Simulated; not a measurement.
# Te4Pt3: a relaxation, part 4 of 4

The task: find the equilibrium cell of Te4Pt3.

DFT PBEsol, scalar-relativistic, plane waves, PAW. Earlier steps stand in the parts before.

## Step 5: Changed: ecutwfc 18.4 Ry

Contents of input.yaml:

```yaml
crystal:
  lattice:
    - [1.9977783566, 1.1534178719, 11.728355106]
    - [-1.9977783566, 1.1534178719, 11.728355106]
    - [0.0, -2.3068357439, 11.728355106]
  atoms:
    - { symbol: Te, position: [0.4452064741, 0.4452064741, 0.4452064741] }
    - { symbol: Te, position: [0.5547935259, 0.5547935259, 0.5547935259] }
    - { symbol: Te, position: [0.2944755271, 0.2944755271, 0.2944755271] }
    - { symbol: Te, position: [0.7055244729, 0.7055244729, 0.7055244729] }
    - { symbol: Pt, position: [0.0, 0.0, 0.0] }
    - { symbol: Pt, position: [0.1463152596, 0.1463152596, 0.1463152596] }
    - { symbol: Pt, position: [0.8536847404, 0.8536847404, 0.8536847404] }
basis:
  ecutwfc: "18.4 Ry"
kpoints:
  mp_grid: { grid: [12, 12, 12] }
hamiltonian:
  xc: pbesol
scf:
  occupations: { method: gaussian, width: 0.1 }
output:
  forces: true
  eigenvalues: true
  stress: true
```

Started as:

```bash
$ dft run input.yaml --threads 4 --pin off --max-ram 9216MiB --backend cpu --events-out ev --progress --plain --runs-dir out
```

The log of the run (excerpt; [...] marks lines left out):

```text
Warning: basis.ecutwfc = 250.34475346308957 eV is below the records' recommended 420 eV, and the density's cutoff is lower with it unless basis.ecutrho_ratio is high enough to keep the records' density cutoff: compare with a run at a higher cutoff
Warning: RAYON_NUM_THREADS=4 ignored (pool sized by the plan → 4); use --threads N
[...]
Pseudopotentials: kind: paw
Pseudopotential: Te, paw, valence charge 16, recommended cutoff 420 eV (normal), Te.paw
Pseudopotential: Pt, paw, valence charge 18, recommended cutoff 420 eV (normal), Pt.paw
Functional definition: PBEsol
[...]
  atom   1  Te    -0.00000000     0.00000000    -0.04782557
  atom   2  Te     0.00000000    -0.00000000     0.04782557
  atom   3  Te     0.00000000     0.00000000    -0.09198251
  atom   4  Te     0.00000000    -0.00000000     0.09198251
  atom   5  Pt     0.00000000     0.00000000     0.00000000
  atom   6  Pt     0.00000000     0.00000000    -0.31144698
  atom   7  Pt     0.00000000    -0.00000000     0.31144698
[...]
--- Stress (GPa, compression-positive) ---
        0.438173       0.000000       0.000000
        0.000000       0.438173       0.000000
        0.000000       0.000000       0.100160
  P = ⅓ Tr σ = 0.3255 GPa (3.255 kbar)
--- Band table (eV; the first three rows and the last of 189) ---
[...]
```

Run time: 14 s. Hardware: 4 threads of Arm Neoverse V1, shared host; peak memory 0.95 GiB.

```csv
run,ending,energy change,pressure (GPa),gap (eV),force (eV/Å),cycles,time
step 4,converged,0,0.0,0.00,0.00,-,4 min
variant,converged,+1.13 eV/atom,0.3,0.00,0.31,8,14 s
```

Changing the cutoff moves the energy by +1.13 eV/atom, and the pressure goes from 0.0 to 0.3 GPa and the largest force goes from 0.00 to 0.31 eV/Å. The lower cutoff gives the higher energy: the smaller basis describes the state less well. The log warns that the cutoff is under what these potentials recommend, so the shift is basis error. These settings are too coarse to quote as the system's properties.

## Step 6: What came out

This closing draws on all 4 parts. Changes of volume or cell count from the first structure of part 1.

| quantity | value |
| --- | --- |
| relaxed cell (conventional) | a = 3.996 Å, b = 3.996 Å, c = 35.185 Å, α = 90.00°, β = 90.00°, γ = 120.00° |
| space group (0.01 Å) | R-3m (No. 166) |
| volume | 23.16 Å³/atom |
| formation energy (elements from runs with the same settings, not shown) | -0.38 eV/atom |
| gap on the mesh | none (metal) |
| step 5, run with ecutwfc 18.4 Ry (against step 4) | +1.13 eV/atom; the pressure goes from 0.0 to 0.3 GPa; the largest force goes from 0.00 to 0.31 eV/Å |

What this shows: The volume hardly moved (-0.2 %). A measured lattice constant a of Te4Pt3 is 3.99 Å (“Unveiling the Mechanisms Ruling the Efficient Hydrogen Evolution Reaction with Mitrofanovite Pt3Te4”, 2021, pmc:8436201); the calculated 3.996 Å misses it by +0.1 %. Measured lattice constant c of Te4Pt3: 35.4 Å (“Unveiling the Mechanisms Ruling the Efficient Hydrogen Evolution Reaction with Mitrofanovite Pt3Te4”, 2021, pmc:8436201). This calculation gives 35.185 Å (-0.6 %). That is the cell relaxed with PBEsol, without thermal expansion or zero-point motion. Spin-orbit coupling is left out for Pt, Te.
